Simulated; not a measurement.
# SnSb: response to strain

Aim: deform SnSb (equal xx and yy strain of -2 %) and compute stress, forces and field gradients with LAPW, PAW and all-electron datasets made for the crystal.

Computed with an electronic-structure code (DFT LDA, scalar-relativistic, unless a step's input says otherwise).

### 1 The starting structure

It takes space group R-3m (No. 166, trigonal). Conventional cell: a = 4.307 Å, b = 4.307 Å, c = 10.721 Å, α = 90.00°, β = 90.00°, γ = 120.00°. Around Sn (site symmetry -3m) lie 6 Sb at 3.06 Å. Sb (site symmetry -3m) has 6 Sn at 3.06 Å as nearest neighbours.

Coordinates:

```xyz
2
Lattice="2.1534 1.2433 3.5737 -2.1534 1.2433 3.5737 0.0000 -2.4865 3.5737" Properties=species:S:1:pos:R:3 pbc="T T T"
Sn    0.0000    0.0000    0.0000
Sb    0.0000    0.0000    5.3606
```

Atoms are numbered in the order of the input: Sn1, Sb2.

### 2 The deformed structure

Space group R-3m before, R-3m after.

### 3 Full-potential LAPW

The input, input.yaml:

```yaml
crystal:
  lattice:
    - [2.1103456504, 1.2184086294, 3.5737475825]
    - [-2.1103456504, 1.2184086294, 3.5737475825]
    - [0.0, -2.4368172586, 3.5737475825]
  atoms:
    - { symbol: Sn, position: [0.0, 0.0, 0.0] }
    - { symbol: Sb, position: [0.5, 0.5, 0.5] }
kpoints:
  mp_grid: { grid: [12, 12, 12] }
  band_path:
    path:
      - [0.0, 0.0, 0.0]
      - [0.5, 0.5, 0.5]
      - [0.7558431079, 0.2441568921, 0.5]
      - [0.5, -0.2441568921, 0.2441568921]
      - [0.5, 0.0, 0.0]
      - [0.0, 0.0, 0.0]
      - [0.372078446, -0.372078446, 0.0]
      - [0.627921554, 0.0, 0.372078446]
      - [0.5, 0.0, 0.5]
    npoints: 5
scf:
  occupations: { method: fermi_dirac, width: 0.05 }
hamiltonian:
  xc: lda
  pseudopotentials: { kind: all_electron, lapw: { basis_error: 0.0005 } }
output:
  forces: true
  stress: true
  eigenvalues: true
```

Launch:

```sh
dft run input.yaml --threads 1 --pin off --max-ram 3072MiB --backend cpu --events-out ev --progress --plain --runs-dir out
```

Standard output:

```text
LAPW: plane waves up to 7.727 Å⁻¹, error target 5.0e-4 eV per atom; small_component_spin mean_spin; Sn in spheres of 1.516 Å, 22 of its electrons in bands, Dirac shells []; Sb in spheres of 1.506 Å, 23 of its electrons in bands, Dirac shells []
Engine: dft
Pseudopotentials: kind: all_electron
Pseudopotential: Sn, LAPW, valence charge 22, Koelling and Harmon's equation, gaussian nucleus
Pseudopotential: Sb, LAPW, valence charge 23, Koelling and Harmon's equation, gaussian nucleus
Functional definition: SPW92
  exchange = slater_x
  correlation = pw_c
Crystal: 2 atoms, lattice volume = 55.134 Å³
Basis set: ecut = 227.47574459622618 eV, 423 PW (Γ), exchange–correlation at level 2
Bands: 27, of which v1, the nominal top of the filled ones, is band 23 counted from 1 (22 counted from 0)
Symmetry: 12 space group operations
Space group: R-3m (ITA 166), of the structure as read, at distance tolerance 3.8e-5 Å
k-points: 189 of 1728
Non-local potential: Sn, projectors of the file, none
Non-local potential: Sb, projectors of the file, none
Initial density: superposition of atomic densities (chi_scale 0.1, normalization cell, long waves kept (reshape's long-wave potential 0.00 eV rms))
Initial wavefunctions: plane waves of lowest kinetic energy (no species holds an atomic orbital)
Functional: x = slater, c = lda
iter 1 solved again at ethr=1.72e-4 eV; its pass at ethr=1.00e-1 eV (dr2=7.73e-2 eV) is discarded
SCF iter   1: F=—  HF=-344164.696449 eV  |F-HF|=—  |Δ(HF+E_count)|=         —  Δρ=1.11e-2  dr2=7.78e-2  ethr=1.72e-4  ⟨swp⟩=3.0  Hψ=33899  notcnv=0
preconditioner: auto → Kerker (q_TF=auto, 2.637 Å⁻¹)  [metal: Δε(μ)=0.005 eV  Ē_g=17.520 eV  σ=0.050 eV  W_gap=0.02  n_scr=14 (ndim 8)  ℏωp=21.8 eV  f_vac=0.002  D(μ)=0.91/eV (n_scr^D=0)]
SCF iter   2: F=—  HF=-344164.669398 eV  |F-HF|=—  |Δ(HF+E_count)|=   2.71e-2  Δρ=7.34e-3  dr2=3.66e-2  ethr=1.72e-4  ⟨swp⟩=2.0  Hψ=15515  notcnv=0
SCF iter   3: F=—  HF=-344164.665547 eV  |F-HF|=—  |Δ(HF+E_count)|=   3.85e-3  Δρ=3.81e-3  dr2=1.20e-2  ethr=8.14e-5  ⟨swp⟩=2.0  Hψ=15192  notcnv=0
SCF iter   4: F=—  HF=-344164.664035 eV  |F-HF|=—  |Δ(HF+E_count)|=   1.51e-3  Δρ=1.36e-3  dr2=1.92e-3  ethr=2.66e-5  ⟨swp⟩=2.0  Hψ=15199  notcnv=0
iter 5 solved again at ethr=3.85e-7 eV; its pass at ethr=4.26e-6 eV (dr2=1.73e-4 eV) is discarded
SCF iter   5: F=—  HF=-344164.663668 eV  |F-HF|=—  |Δ(HF+E_count)|=   3.68e-4  Δρ=4.43e-4  dr2=1.73e-4  ethr=3.85e-7  ⟨swp⟩=2.0  Hψ=25725  notcnv=0
SCF iter   6: F=—  HF=-344164.663603 eV  |F-HF|=—  |Δ(HF+E_count)|=   6.46e-5  Δρ=2.76e-4  dr2=4.78e-5  ethr=3.85e-7  ⟨swp⟩=2.0  Hψ=15195  notcnv=0
SCF iter   7: F=—  HF=-344164.663605 eV  |F-HF|=—  |Δ(HF+E_count)|=   2.30e-6  Δρ=8.90e-5  dr2=5.78e-6  ethr=1.06e-7  ⟨swp⟩=2.0  Hψ=15195  notcnv=0
SCF iter   8: F=—  HF=-344164.663606 eV  |F-HF|=—  |Δ(HF+E_count)|=   7.48e-7  Δρ=1.95e-5  dr2=3.58e-7  ethr=1.29e-8  ⟨swp⟩=2.0  Hψ=15195  notcnv=0
SCF iter   9: F=-344164.663606 eV  HF=-344164.663606 eV  |F-HF|=6.11e-9  |Δ(HF+E_count)|=   7.18e-8  Δρ=6.75e-6  dr2=3.99e-8  ethr=7.95e-10  ⟨swp⟩=2.0  Hψ=15195  notcnv=0
SCF 1 converged in 9 iterations: F = -344164.663606 eV  dr2 = 3.99e-8
NSCF: frozen V_eff on 41 k-points
SCF converged after 9 iterations
Free energy (F): -344164.663606 eV
Harris-Foulkes:  -344164.663606 eV  (|F-HF|=6.11e-9)
Internal energy: -344164.655644 eV  (E = F + TS)
E sigma→0 (E₀):  -344164.659625 eV
Entropy (-TS):   -0.007962 eV (-3.981 meV/atom)
Fermi energy:    13.313787 eV
--- Per-component energies (eV) ---
  E_band       = -1580.517520
  E_kinetic    = 362250.445698
  E_xc         = -8845.325899
  E_electrostatic = -697569.775443  (all electrons and nuclei)
  E_smearing   = -0.007962  (= −TS)
  E_closure    = 0.000000  (closes the sum)
  E_atoms      = -344155.325051  (free atoms, spherical and without spin; not in F)
  Σ components = -344164.663606   (vs F -344164.663606, Δ=0.00e0)
  Basis errors (estimates in eV, not in F): energy 1.6e-4 per atom: plane waves 1.6e-4 (8.5e-5 summed), levels above the bands 6.8e-50, relativity 2.1e-9, radial functions 6.2e-6, core shells 3.3e-9; eigenvalues (radial functions only) 7.2e-7; not estimated: angular momenta, meshes, grids; target (lapw.basis_error) 5.0e-4; muffin-tin radii Sn 1.516 Å, Sb 1.506 Å
--- Forces (eV/Å), atoms counted from 1 ---
  atom   1  Sn     0.00000000     0.00000000    -0.00000000
  atom   2  Sb     0.00000000     0.00000000     0.00000000
  max |Σ_I F_I| component: 5.00e-30 eV/Å
--- Stress (GPa, compression-positive) ---
        0.312722       0.000000       0.000000
        0.000000       0.312722      -0.000000
        0.000000      -0.000000      -0.855486
  P = ⅓ Tr σ = -0.0767 GPa (-0.767 kbar)
--- Band table (eV; the first three rows and the last of 189) ---
  k-point 0: bands = ["-130.2089", "-115.6732", "-83.3370", "-83.3342", "-83.3342", "-71.5931", "-71.5931", "-71.5909", "-15.4014", "-15.4014", "-15.3864", "-15.3825", "-15.3825", "-8.0439", "-8.0439", "-8.0302", "-8.0293", "-8.0293", "1.2173", "10.9839", "12.1607", "12.6245", "12.6245", "17.9147", "17.9147", "18.0539", "18.5204"]
  k-point 1: bands = ["-130.2089", "-115.6732", "-83.3370", "-83.3342", "-83.3342", "-71.5931", "-71.5931", "-71.5909", "-15.4012", "-15.4012", "-15.3861", "-15.3824", "-15.3821", "-8.0451", "-8.0447", "-8.0296", "-8.0293", "-8.0288", "1.3001", "10.3040", "12.2216", "12.6282", "13.0643", "17.5056", "17.5376", "17.6620", "18.6672"]
  k-point 2: bands = ["-130.2089", "-115.6732", "-83.3370", "-83.3342", "-83.3342", "-71.5931", "-71.5931", "-71.5909", "-15.4007", "-15.4006", "-15.3853", "-15.3821", "-15.3812", "-8.0484", "-8.0472", "-8.0294", "-8.0277", "-8.0272", "1.5472", "9.1112", "12.2846", "12.6506", "13.6658", "16.6763", "16.6787", "16.9664", "18.7201"]
  k-point 188: bands = ["-130.2089", "-115.6732", "-83.3370", "-83.3342", "-83.3342", "-71.5931", "-71.5931", "-71.5909", "-15.3978", "-15.3978", "-15.3841", "-15.3791", "-15.3791", "-8.0606", "-8.0606", "-8.0286", "-8.0210", "-8.0210", "3.4338", "4.8497", "13.2992", "13.2992", "14.3852", "14.3852", "14.8448", "15.2650", "22.7078"]
```

Run time: 61 s. Hardware: 1 thread of Arm Neoverse V2, shared host; peak memory 0.78 GiB.

Read from it: pressure -0.08 GPa; no gap.

### 4 PAW with frozen cores

The input, input.yaml:

```yaml
crystal:
  lattice:
    - [2.1103456504, 1.2184086294, 3.5737475825]
    - [-2.1103456504, 1.2184086294, 3.5737475825]
    - [0.0, -2.4368172586, 3.5737475825]
  atoms:
    - { symbol: Sn, position: [0.0, 0.0, 0.0] }
    - { symbol: Sb, position: [0.5, 0.5, 0.5] }
kpoints:
  mp_grid: { grid: [12, 12, 12] }
scf:
  occupations: { method: fermi_dirac, width: 0.05 }
hamiltonian:
  xc: lda
  pseudopotentials: { kind: paw }
output:
  forces: true
  stress: true
  eigenvalues: true
  efg: { contact_densities: true }
```

Launch:

```sh
dft run input.yaml --threads 1 --pin off --max-ram 3072MiB --backend cpu --events-out ev --progress --plain --runs-dir out
```

Standard output:

```text
Sn, Sb: output.efg is read without spin–orbit coupling, which moves field gradients at and beside such atoms by some per cent and up to a factor of two; PAW files take it under magnetization.noncollinear and magnetization.spin_orbit
Engine: dft
Pseudopotentials: kind: paw
Pseudopotential: Sn, paw, valence charge 14, recommended cutoff 420 eV (normal)
Pseudopotential: Sb, paw, valence charge 15, recommended cutoff 420 eV (normal)
Functional definition: SPW92
  exchange = slater_x
  correlation = pw_c
Crystal: 2 atoms, lattice volume = 55.134 Å³
Basis set: ecut = 420 eV, 1067 PW (Γ)
Bands: 19, of which v1, the nominal top of the filled ones, is band 15 counted from 1 (14 counted from 0)
Symmetry: 12 space group operations
Space group: R-3m (ITA 166), of the structure as read, at distance tolerance 3.8e-5 Å
k-points: 189 of 1728
Non-local potential: Sn, projectors of the file, l = 0: 2, l = 1: 2, l = 2: 2, l = 3: 2
Non-local potential: Sb, projectors of the file, l = 0: 2, l = 1: 2, l = 2: 2, l = 3: 2
PAW form: soft (Blöchl's): semilocal exchange-correlation on the pseudo side does not see the compensation charge
PAW frozen core: Sn, regenerated for the run's functional, and the local potential with it (the file was generated under x = pbe(κ = 0.804, μ = 0.2195149727645171), c = pbe(β = 0.06672455060314922))
PAW frozen core: Sb, regenerated for the run's functional, and the local potential with it (the file was generated under x = pbe(κ = 0.804, μ = 0.2195149727645171), c = pbe(β = 0.06672455060314922))
PAW one-centre angular grid: Sn, 590 points (default); XC on 64 Gauss nodes
PAW one-centre angular grid: Sb, 590 points (default); XC on 64 Gauss nodes
Initial density: superposition of atomic densities (neutral atoms: chi_scale 0, normalization atom), corrected by the library's trained network
Initial wavefunctions: pseudopotential atomic-orbital guess
Functional: x = slater, c = lda
SCF iter   1: F=—  HF=-12215.409953 eV  |F-HF|=—  |Δ(HF+E_count)|=         —  Δρ=6.38e-3  dr2=8.98e-3  ethr=1.77e-3  ⟨swp⟩=6.3  Hψ=19079  notcnv=0
preconditioner: auto → Kerker (q_TF=auto, 2.451 Å⁻¹)  [metal: Δε(μ)=0.025 eV  Ē_g=17.703 eV  σ=0.050 eV  W_gap=0.13  n_scr=14 (ndim 8)  ℏωp=21.8 eV  f_vac=0.000  D(μ)=0.96/eV (n_scr^D=2)]
SCF iter   2: F=—  HF=-12215.404600 eV  |F-HF|=—  |Δ(HF+E_count)|=   5.35e-3  Δρ=3.49e-3  dr2=2.70e-3  ethr=3.10e-5  ⟨swp⟩=2.1  Hψ=6455  notcnv=0  defer=2
SCF iter   3: F=—  HF=-12215.403622 eV  |F-HF|=—  |Δ(HF+E_count)|=   9.79e-4  Δρ=4.21e-4  dr2=1.14e-4  ethr=9.31e-6  ⟨swp⟩=2.0  Hψ=5478  notcnv=0  defer=2
SCF iter   4: F=—  HF=-12215.403570 eV  |F-HF|=—  |Δ(HF+E_count)|=   5.13e-5  Δρ=2.52e-4  dr2=2.03e-5  ethr=3.92e-7  ⟨swp⟩=2.0  Hψ=6333  notcnv=0  defer=2
SCF iter   5: F=—  HF=-12215.403559 eV  |F-HF|=—  |Δ(HF+E_count)|=   1.07e-5  Δρ=7.37e-5  dr2=2.25e-6  ethr=7.01e-8  ⟨swp⟩=2.2  Hψ=5623  notcnv=0  defer=2
SCF iter   6: F=—  HF=-12215.403559 eV  |F-HF|=—  |Δ(HF+E_count)|=   8.67e-7  Δρ=1.63e-5  dr2=1.96e-7  ethr=7.77e-9  ⟨swp⟩=2.6  Hψ=6443  notcnv=0  defer=2
SCF iter   7: F=-12215.403558 eV  HF=-12215.403559 eV  |F-HF|=7.26e-9  |Δ(HF+E_count)|=   6.58e-8  Δρ=5.23e-6  dr2=1.08e-8  ethr=3.45e-10  ⟨swp⟩=5.9  Hψ=15525  notcnv=0
SCF 1 converged in 7 iterations: F = -12215.403558 eV  dr2 = 1.08e-8
SCF converged after 7 iterations
Free energy (F): -12215.403558 eV
Harris-Foulkes:  -12215.403559 eV  (|F-HF|=7.26e-9)
Internal energy: -12215.395595 eV  (E = F + TS)
E sigma→0 (E₀):  -12215.399577 eV
Entropy (-TS):   -0.007963 eV (-3.982 meV/atom)
Fermi energy:    10.413897 eV
--- Per-component energies (eV) ---
  E_band       = -243.616489
  E_kinetic    = 397.485839
  E_local      = -2402.526667  (includes V_loc(G=0)·N_el)
  E_nonlocal   = 338.755745
  E_hartree    = 1235.272389
  E_xc         = -517.711808
  E_vxc        = -197.005610  (∫ρ·V_xc dr)
  E_paw        = -8421.725036  (= ΣΔE_a)
  E_vpaw       = -850.873409  (= ΣTr[D̂ρ^β])
  E_aug_tail   = -0.000002  (compensation charges beyond the density's cutoff)
  E_ewald      = -2845.929776
  E_core_change = 0.983722  (= ΣΔE_core)
  E_smearing   = -0.007963  (= −TS)
  E_closure    = 0.000000  (closes the sum)
  Σ components = -12215.403558   (vs F -12215.403558, Δ=0.00e0)
--- Forces (eV/Å), atoms counted from 1 ---
  atom   1  Sn     0.00000000     0.00000000     0.00000000
  atom   2  Sb     0.00000000    -0.00000000     0.00000000
  max |Σ_I F_I| component: 2.10e-29 eV/Å
--- Stress (GPa, compression-positive) ---
        0.288912      -0.000000      -0.000000
        0.000000       0.288912      -0.000000
       -0.000000      -0.000000      -0.879916
  P = ⅓ Tr σ = -0.1007 GPa (-1.007 kbar)
--- PAW observables at the nuclei: V_zz in 10²¹ V/m², potentials from the cell's mean, atoms counted from 1 ---
  atom   1  Sn V_zz =    -0.041686   η = 0.0000   by run symmetry: allowed
            electrostatic potential = -8174.109730 V   contact ρ = 1231486.872907 e/Å³
  atom   2  Sb V_zz =    +1.349835   η = 0.0000   by run symmetry: allowed
            electrostatic potential = -8410.894810 V   contact ρ = 1344762.123452 e/Å³
--- Band table (eV; the first three rows and the last of 189) ---
  k-point 0: bands = ["-18.3212", "-18.3212", "-18.3067", "-18.3025", "-18.3025", "-10.9569", "-10.9569", "-10.9434", "-10.9428", "-10.9428", "-1.6827", "8.0813", "9.2617", "9.7256", "9.7256", "15.0173", "15.0173", "15.1566", "15.6182"]
  k-point 1: bands = ["-18.3210", "-18.3210", "-18.3064", "-18.3024", "-18.3021", "-10.9581", "-10.9577", "-10.9429", "-10.9427", "-10.9423", "-1.5998", "7.4027", "9.3225", "9.7293", "10.1641", "14.6072", "14.6393", "14.7639", "15.7659"]
  k-point 2: bands = ["-18.3205", "-18.3204", "-18.3056", "-18.3021", "-18.3012", "-10.9613", "-10.9602", "-10.9428", "-10.9410", "-10.9407", "-1.3526", "6.2109", "9.3855", "9.7515", "10.7646", "13.7771", "13.7794", "14.0675", "15.8205"]
  k-point 188: bands = ["-18.3176", "-18.3176", "-18.3045", "-18.2991", "-18.2991", "-10.9735", "-10.9735", "-10.9419", "-10.9344", "-10.9344", "0.5342", "1.9506", "10.3993", "10.3993", "11.4854", "11.4854", "11.9427", "12.3651", "19.8116"]
```

It took 12 s on 1 thread of Arm Neoverse V2, shared host; peak memory 0.48 GiB.

In short: pressure -0.10 GPa; no gap; Vzz Sn1 -0.04 (η = 0.00), Sb2 1.35 (η = 0.00) (10²¹ V/m²).

(Part 1 of 2 ends here.)
